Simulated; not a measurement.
# Si: relaxation, part 2 of 4

Aim: relax the structure. Runs: cell and atoms relaxed (PAW); cell relaxed at 1 GPa (PAW); cell relaxed at 2 GPa (PAW); cell relaxed at 4 GPa (PAW); cell relaxed at 7 GPa (PAW).

DFT r²SCAN. Earlier steps stand in the parts before.

### Step 5. Cell relaxed at 2 GPa, PAW

This is Si in the hcp structure; at room conditions it is diamond.

input.yaml

```yaml
crystal:
  lattice:
    - [2.64117193105, 0.0, 0.0]
    - [-1.32058596552, 2.28732198805, 0.0]
    - [0.0, 0.0, 4.54003432816]
  atoms:
    - { symbol: Si, position: [0.333333333333, 0.666666666667, 0.25] }
    - { symbol: Si, position: [0.666666666667, 0.333333333333, 0.75] }
kpoints:
  mp_grid: { grid: [22, 22, 12] }
scf:
  occupations: { method: fermi_dirac, width: 0.1 }
hamiltonian:
  xc: r2scan
  pseudopotentials: { kind: paw }
relax:
  f_tol: 0.002
  max_steps: 80
  cell: { p_target: 2 }
output:
  forces: true
  stress: true
  write_density: true
  write_potential: true
  elf: true
  volumetric_format: npy
```

Command:

```sh
$ dft run input.yaml --threads 1 --pin off --max-ram 3072MiB --backend cpu --events-out ev --progress --plain --runs-dir out
```

The program printed:

```text
Engine: dft
Pseudopotentials: kind: paw
Pseudopotential: Si, paw, valence charge 4, recommended cutoff 500 eV (meta_gga), Si.paw
Functional definition: r2SCAN
  parameter k0 = 0.174
  parameter k1 = 0.065
  parameter a1 = 4.9479
  exchange = r2scan_x(k0 = k0, k1 = k1, a1 = a1)
  correlation = r2scan_c
Crystal: 2 atoms, lattice volume = 27.427 Å³
Basis set: ecut = 500 eV, 713 PW (Γ), exchange–correlation on 80×80×144 points (64 copies of the dense FFT grid, shifted against one another)
Bands: 8, of which v1, the nominal top of the filled ones, is band 4 counted from 1 (3 counted from 0)
Symmetry: 24 space group operations
Space group: P63/mmc (ITA 194), of the structure as read, at distance tolerance 3.0e-5 Å
k-points: 364 of 5808
Non-local potential: Si, projectors of the file, l = 0: 2, l = 1: 2, l = 2: 2
PAW form: soft (Blöchl's): semilocal exchange-correlation on the pseudo side does not see the compensation charge
PAW frozen core: Si, regenerated for the run's functional (the file was generated under x = pbe(κ = 0.804, μ = 0.2195149727645171), c = pbe(β = 0.06672455060314922))
PAW one-centre angular grid: Si, 302 points (default); XC on 160 Gauss nodes
Initial density: superposition of atomic densities (neutral atoms: chi_scale 0, normalization atom), corrected by the library's trained network
Initial wavefunctions: pseudopotential atomic-orbital guess
Functional: x = r2scan, c = r2scan; τ floored in thin density (d = 2e-4 eV/Å³)
SCF iter   1: F=—  HF=-1276.738316 eV  |F-HF|=—  |Δ(HF+E_count)|=         —  Δρ=7.31e-3  dr2=1.28e-2  dr2_τ=1.00e-2  ethr=1.77e-3  ⟨swp⟩=5.0  Hψ=23644  notcnv=0
preconditioner: auto → none  [metal: Δε(μ)=0.026 eV  Ē_g=11.128 eV  σ=0.100 eV  W_gap=0.06  n_scr=2 (ndim 8)  ℏωp=20.1 eV  f_vac=0.000  D(μ)=0.67/eV (n_scr^D=2)  sad-step TF]
SCF iter   2: F=—  HF=-1276.762284 eV  |F-HF|=—  |Δ(HF+E_count)|=   2.40e-2  Δρ=5.44e-3  dr2=7.05e-3  dr2_τ=9.85e-6  ethr=1.60e-4  ⟨swp⟩=2.2  Hψ=8610  notcnv=0  defer=53
SCF iter   3: F=—  HF=-1276.761425 eV  |F-HF|=—  |Δ(HF+E_count)|=   8.59e-4  Δρ=4.47e-4  dr2=3.95e-5  dr2_τ=5.01e-6  ethr=8.81e-5  ⟨swp⟩=2.3  Hψ=4227  notcnv=0  defer=53
SCF iter   4: F=—  HF=-1276.761548 eV  |F-HF|=—  |Δ(HF+E_count)|=   1.23e-4  Δρ=2.50e-4  dr2=1.15e-5  dr2_τ=1.87e-7  ethr=4.94e-7  ⟨swp⟩=2.0  Hψ=4355  notcnv=0  defer=53
SCF iter   5: F=—  HF=-1276.761590 eV  |F-HF|=—  |Δ(HF+E_count)|=   4.15e-5  Δρ=3.29e-5  dr2=1.68e-7  dr2_τ=1.44e-9  ethr=1.44e-7  ⟨swp⟩=2.0  Hψ=4376  notcnv=0  defer=53
SCF iter   6: F=-1276.761590 eV  HF=-1276.761590 eV  |F-HF|=2.81e-8  |Δ(HF+E_count)|=   7.78e-7  Δρ=6.13e-6  dr2=7.91e-9  dr2_τ=4.65e-11  ethr=1.25e-9  ⟨swp⟩=8.2  Hψ=15272  notcnv=0
SCF 1 converged in 6 iterations: F = -1276.761590 eV  dr2 = 7.91e-9
relax step   1: F+E_penalty+E_count = -1276.76159034 eV  Δ(F+E_penalty+E_count) = +0.000e0 eV  max|allowed force component| = 8.327e-17 eV/Å  Δτ_max = 0.0000 Å  P = +0.026 GPa  Ω = 27.427 Å³  (6 SCF iters, dr2 threshold 1.00e-7 eV, accepted)
Crystal: 2 atoms, lattice volume = 27.064 Å³
Basis set: ecut = 500 eV, 701 PW (Γ), exchange–correlation on 80×80×144 points (64 copies of the dense FFT grid, shifted against one another)
Initial density: handed on by an earlier stage of this run
Initial wavefunctions: those handed on with the density
iter 1 solved again at ethr=7.10e-7 eV; its pass at ethr=3.10e-3 eV (dr2=5.68e-5 eV) is discarded
SCF iter   1: F=—  HF=-1276.759963 eV  |F-HF|=—  |Δ(HF+E_count)|=         —  Δρ=4.50e-4  dr2=5.43e-5  dr2_τ=8.67e-5  ethr=7.10e-7  ⟨swp⟩=2.3  Hψ=24686  notcnv=0
preconditioner: auto → none  [metal: Δε(μ)=0.010 eV  Ē_g=11.213 eV  σ=0.100 eV  W_gap=0.03  n_scr=2 (ndim 8)  ℏωp=20.2 eV  f_vac=0.000  D(μ)=0.66/eV (n_scr^D=2)]
SCF iter   2: F=—  HF=-1276.760163 eV  |F-HF|=—  |Δ(HF+E_count)|=   2.00e-4  Δρ=2.88e-4  dr2=1.92e-5  dr2_τ=5.41e-8  ethr=6.78e-7  ⟨swp⟩=2.0  Hψ=4384  notcnv=0
SCF iter   3: F=—  HF=-1276.760166 eV  |F-HF|=—  |Δ(HF+E_count)|=   2.48e-6  Δρ=5.35e-5  dr2=6.40e-7  dr2_τ=2.14e-8  ethr=2.41e-7  ⟨swp⟩=2.1  Hψ=4287  notcnv=0
SCF iter   4: F=-1276.760166 eV  HF=-1276.760166 eV  |F-HF|=3.65e-8  |Δ(HF+E_count)|=   4.38e-7  Δρ=1.13e-5  dr2=2.69e-8  dr2_τ=3.17e-10  ethr=2.50e-9  ⟨swp⟩=7.8  Hψ=14459  notcnv=0
SCF 2 converged in 4 iterations: F = -1276.760166 eV  dr2 = 2.69e-8
relax step   2: F+E_penalty+E_count = -1276.76016607 eV  Δ(F+E_penalty+E_count) = +1.424e-3 eV  max|allowed force component| = 1.480e-16 eV/Å  Δτ_max = 0.0000 Å  P = +1.261 GPa  Ω = 27.064 Å³  energy of the carried Pulay correction = +1.747e-5 eV  (4 SCF iters, dr2 threshold 2.00e-7 eV, accepted)
Crystal: 2 atoms, lattice volume = 26.852 Å³
iter 1 solved again at ethr=2.27e-7 eV; its pass at ethr=3.10e-3 eV (dr2=1.82e-5 eV) is discarded
SCF iter   1: F=—  HF=-1276.757926 eV  |F-HF|=—  |Δ(HF+E_count)|=         —  Δρ=2.56e-4  dr2=1.74e-5  dr2_τ=3.11e-5  ethr=2.27e-7  ⟨swp⟩=2.3  Hψ=24560  notcnv=0
preconditioner: auto → none  [metal: Δε(μ)=0.009 eV  Ē_g=11.273 eV  σ=0.100 eV  W_gap=0.02  n_scr=2 (ndim 8)  ℏωp=20.3 eV  f_vac=0.000  D(μ)=0.66/eV (n_scr^D=2)]
SCF iter   2: F=—  HF=-1276.757995 eV  |F-HF|=—  |Δ(HF+E_count)|=   6.87e-5  Δρ=1.65e-4  dr2=6.28e-6  dr2_τ=1.76e-8  ethr=2.17e-7  ⟨swp⟩=2.0  Hψ=4388  notcnv=0
SCF iter   3: F=—  HF=-1276.757996 eV  |F-HF|=—  |Δ(HF+E_count)|=   7.24e-7  Δρ=3.20e-5  dr2=2.25e-7  dr2_τ=7.53e-9  ethr=7.85e-8  ⟨swp⟩=2.1  Hψ=4284  notcnv=0
SCF iter   4: F=-1276.757996 eV  HF=-1276.757996 eV  |F-HF|=1.44e-8  |Δ(HF+E_count)|=   1.53e-7  Δρ=7.21e-6  dr2=1.06e-8  dr2_τ=1.30e-10  ethr=2.50e-9  ⟨swp⟩=8.0  Hψ=14783  notcnv=0
SCF 3 converged in 4 iterations: F = -1276.757996 eV  dr2 = 1.06e-8
relax step   3: F+E_penalty+E_count = -1276.75799596 eV  Δ(F+E_penalty+E_count) = +2.170e-3 eV  max|allowed force component| = 3.701e-16 eV/Å  Δτ_max = 0.0000 Å  P = +2.039 GPa  Ω = 26.852 Å³  energy of the carried Pulay correction = +2.778e-5 eV  (4 SCF iters, dr2 threshold 2.00e-7 eV, accepted)
Crystal: 2 atoms, lattice volume = 26.863 Å³
iter 1 solved again at ethr=1.65e-9 eV; its pass at ethr=3.10e-3 eV (dr2=1.32e-7 eV) is discarded
SCF iter   1: F=—  HF=-1276.758136 eV  |F-HF|=—  |Δ(HF+E_count)|=         —  Δρ=2.16e-5  dr2=1.25e-7  dr2_τ=8.95e-8  ethr=1.65e-9  ⟨swp⟩=2.4  Hψ=24595  notcnv=0
preconditioner: auto → none  [metal: Δε(μ)=0.010 eV  Ē_g=11.269 eV  σ=0.100 eV  W_gap=0.03  n_scr=2 (ndim 8)  ℏωp=20.3 eV  f_vac=0.000  D(μ)=0.66/eV (n_scr^D=2)]
SCF iter   2: F=—  HF=-1276.758136 eV  |F-HF|=—  |Δ(HF+E_count)|=   3.08e-7  Δρ=1.23e-5  dr2=3.51e-8  dr2_τ=9.62e-11  ethr=1.56e-9  ⟨swp⟩=2.0  Hψ=4349  notcnv=0
SCF iter   3: F=-1276.758136 eV  HF=-1276.758136 eV  |F-HF|=2.25e-11  |Δ(HF+E_count)|=   9.23e-9  Δρ=1.20e-6  dr2=3.73e-10  dr2_τ=1.42e-11  ethr=1.09e-10  ⟨swp⟩=5.5  Hψ=15124  notcnv=0
SCF 4 converged in 3 iterations: F = -1276.758136 eV  dr2 = 3.73e-10
relax step   4: F+E_penalty+E_count = -1276.75813637 eV  Δ(F+E_penalty+E_count) = -1.404e-4 eV  max|allowed force component| = 7.401e-17 eV/Å  Δτ_max = 0.0000 Å  P = +1.999 GPa  Ω = 26.863 Å³  energy of the carried Pulay correction = +2.724e-5 eV  (3 SCF iters, dr2 threshold 8.73e-9 eV, accepted)
Initial wavefunctions: pseudopotential atomic-orbital guess (no wavefunctions were taken with the density)
iter 1 solved again at ethr=2.12e-9 eV; its pass at ethr=3.10e-3 eV (dr2=1.69e-7 eV) is discarded
SCF iter   1: F=—  HF=-1276.758107 eV  |F-HF|=—  |Δ(HF+E_count)|=         —  Δρ=7.90e-6  dr2=1.63e-9  dr2_τ=2.68e-9  ethr=2.12e-9  ⟨swp⟩=4.0  Hψ=33832  notcnv=0
SCF iter   2: F=—  HF=-1276.758107 eV  |F-HF|=—  |Δ(HF+E_count)|=   8.36e-8  Δρ=4.06e-6  dr2=4.14e-10  dr2_τ=4.55e-11  ethr=2.03e-11  ⟨swp⟩=2.1  Hψ=4412  notcnv=0
SCF iter   3: F=-1276.758107 eV  HF=-1276.758107 eV  |F-HF|=4.98e-11  |Δ(HF+E_count)|=   9.61e-9  Δρ=3.04e-7  dr2=1.72e-11  dr2_τ=3.81e-13  ethr=1.00e-12  ⟨swp⟩=4.9  Hψ=14389  notcnv=0
SCF 5 converged in 3 iterations: F = -1276.758107 eV  dr2 = 1.72e-11
relax step   5: F+E_penalty+E_count = -1276.75810711 eV  Δ(F+E_penalty+E_count) = +2.925e-5 eV  max|allowed force component| = 1.110e-16 eV/Å  Δτ_max = 0.0000 Å  P = +2.000 GPa  Ω = 26.863 Å³  stress off target by 4.03e-3 GPa  SCF on the basis re-selected at this cell (its energy is not comparable with the rows above)  (3 SCF iters)
basis re-selected at this cell: Δ(F+E_penalty+E_count) = +2.925e-5 eV, ΔP = +0.001 GPa vs the last step (what re-selecting the basis moved, of the pressure what is left beyond the Pulay correction that the steps carried, after the strain that the cell walked since its last selection, with what the two solves' SCF thresholds leave and, on support functions, any second-order correction that the steps lacked; it is no measure of the basis error at this ecutwfc). This SCF's stress stands 4.03e-3 GPa from its target on what of the cell is left free (relax.cell.stress_tol is 5.00e-2 GPa) and its largest allowed force component is 1.11e-16 eV/Å (relax.f_tol is 2.00e-3 eV/Å): within both
SCF converged after 3 iterations
Free energy (F): -1276.758107 eV
Harris-Foulkes:  -1276.758107 eV  (|F-HF|=4.98e-11)
Internal energy: -1276.735961 eV  (E = F + TS)
E sigma→0 (E₀):  -1276.747034 eV
Entropy (-TS):   -0.022146 eV (-11.073 meV/atom)
Fermi energy:    11.868508 eV
--- Per-component energies (eV) ---
  E_band       = 43.773204
  E_kinetic    = 85.224300
  E_local      = 12.653230  (includes V_loc(G=0)·N_el)
  E_nonlocal   = 48.137895
  E_hartree    = 0.631523
  E_xc         = -105.416087
  E_vxc        = -104.050654  (∫ρ·V_xc dr)
  E_paw        = -1037.976640  (= ΣΔE_a)
  E_vpaw       = -4.036253  (= ΣTr[D̂ρ^β])
  E_aug_tail   = 0.000010  (compensation charges beyond the density's cutoff)
  E_vtau       = 4.581624  (kinetic-family band-sum trace: ∫τ·v_τ [+ j·A + Jᵃ·Aᵃ] dr)
  E_ewald      = -279.837325
  E_core_change = -0.152866  (= ΣΔE_core)
  E_smearing   = -0.022146  (= −TS)
  E_closure    = 0.000000  (closes the sum)
  Σ components = -1276.758107   (vs F -1276.758107, Δ=0.00e0)
--- Forces (eV/Å), atoms counted from 1 ---
  atom   1  Si    -0.00000000    -0.00000000     0.00000000
  atom   2  Si     0.00000000     0.00000000    -0.00000000
  max |Σ_I F_I| component: 7.40e-17 eV/Å
--- Stress (GPa, compression-positive) ---
        1.998146      -0.000000       0.000000
       -0.000000       1.998146      -0.000000
        0.000000      -0.000000       2.004026
  P = ⅓ Tr σ = 2.0001 GPa (20.001 kbar)
--- Band table (eV; the first three rows and the last of 364) ---
  k-point 0: bands = ["-4.2763", "2.8349", "3.6064", "22.1447", "22.1447", "23.1991", "23.1991", "23.2963"]
  k-point 1: bands = ["-4.2234", "1.9823", "4.5541", "21.5613", "22.1877", "22.1877", "23.2440", "23.2440"]
  k-point 2: bands = ["-4.0650", "0.9291", "5.8925", "19.6597", "22.3166", "22.3166", "23.3778", "23.3778"]
  k-point 363: bands = ["6.2363", "6.2363", "7.6221", "7.6221", "8.1177", "8.1177", "19.5856", "19.5856"]
--- Relaxed structure (4 steps of the walk, 4 accepted, 1 SCFs on fresh bases) ---
  F+E_penalty+E_count = -1276.75810711 eV   max|allowed force component| = 1.110e-16 eV/Å   (the final SCF, on the basis selected at the relaxed cell)
  cell:  # Å, volume = 26.8634 Å³
    - [2.6249753917805196, -2.8690536254773566e-12, 0.0]
    - [-1.3124876958877751, 2.273295373592374, 0.0]
    - [0.0, 0.0, 4.501728097236968]
  atoms:
    - { symbol: Si, position: [0.3333333333333333, 0.6666666666666666, 0.24999999999999997] }
    - { symbol: Si, position: [0.6666666666666667, 0.33333333333333337, 0.7499999999999998] }
```

Wall time 31 s (1 thread of Intel Xeon Platinum 8488C (Sapphire Rapids), shared host); peak memory 0.53 GiB.

Relaxation path:

| step | energy from step 1 (eV/cell) | largest force component (eV/Å) | pressure (GPa) | volume (Å³) |
| --- | --- | --- | --- | --- |
| 1 | 0.0000 | 0.0000 | 0.03 | 27.43 |
| 2 | 0.0014 | 0.0000 | 1.26 | 27.06 |
| 3 | 0.0036 | 0.0000 | 2.04 | 26.85 |
| 4 | 0.0035 | 0.0000 | 2.00 | 26.86 |
| 5 | 0.0035 | 0.0000 | 2.00 | 26.86 |

Step 1 is the start. Step 5 repeats the geometry before on a plane-wave basis chosen anew for that cell, so the energy can jump there without any move; the table keeps such jumps.

| input's cell | before | after | change |
| --- | --- | --- | --- |
| a (Å) | 2.641 | 2.625 | -0.6 % |
| b (Å) | 2.641 | 2.625 | -0.6 % |
| c (Å) | 4.540 | 4.502 | -0.8 % |
| volume (Å³/atom) | 13.71 | 13.43 | -2.1 % |

[end of part 2 of 4]
